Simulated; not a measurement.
# W in [Xe] 4f14 5d4 6s2: an all-electron calculation

Aim: the levels, the sizes of the orbitals and the parts of the energy of neutral tungsten.

Program: a radial shooting solver on a logarithmic mesh, Libxc functionals. Level of theory: scalar-relativistic Kohn-Sham, PBE, spin-polarised, spherical densities, finite nucleus; open shells are filled with parallel spins first. These are calculated values, not measurements, unless marked.

## 1. What is computed

```
element            : tungsten (Z = 74)
charge             : 0
electrons          : 74
configuration      : [Xe] 4f14 5d4 6s2
nuclear rms radius : 5.3658 fm
```

Outer shells as boxes (Hund's rule):

W
```
[Xe] core
4f [↑↓][↑↓][↑↓][↑↓][↑↓][↑↓][↑↓]
5d [↑ ][↑ ][↑ ][↑ ][  ]
6s [↑↓]
```

## 2. The calculation

The run's settings:

```text
Z 74
configuration [Xe] 4f14 5d4 6s2
relativity scalar-relativistic
functional pbe,pbe
spin polarised
nucleus finite rms 5.3658 fm
c 137.035999084
```

The run is started by

```sh
python run_ks.py task.json out
```

This one command runs every case of the session in turn.

Q: Predict the outcome of this run.

**Answer**, as computed:

| quantity | value |
| --- | --- |
| total energy | -16140.0734 hartree |
| exchange-correlation share of it | 2.00 % |
| −T/E | 1.1015 |
| highest occupied level | 6s down, -4.759 eV |
| most extended occupied level | 6s down, <r> = 3.33 bohr |
| radius at density 0.001 e/bohr³ | 4.78 bohr |
| maxima of the radial density | 4 |
| ionisation energy, NIST | 7.864 (exp.) eV |

**Reading.** The radial density shows 4 maxima for 6 occupied principal shells; where shells overlap, one shows as a shoulder or not at all. −T/E is 1.101: with relativity the kinetic term as defined here no longer equals −E. Minus the highest eigenvalue, 4.759 eV, is 61 % of the tabulated ionisation energy (7.864 eV); the potential of a semilocal functional falls off too fast, so its top eigenvalue is too shallow. Open shells are spherical and high-spin; term and fine-structure splittings are not resolved. Spin-orbit splitting is averaged out at the scalar-relativistic level.

**Sources of the measured values.**

From NIST: ionisation energy of W 7.86403 eV.

The run behind this took 0.39 s on one thread of Arm Neoverse N1. The host was shared with other jobs.
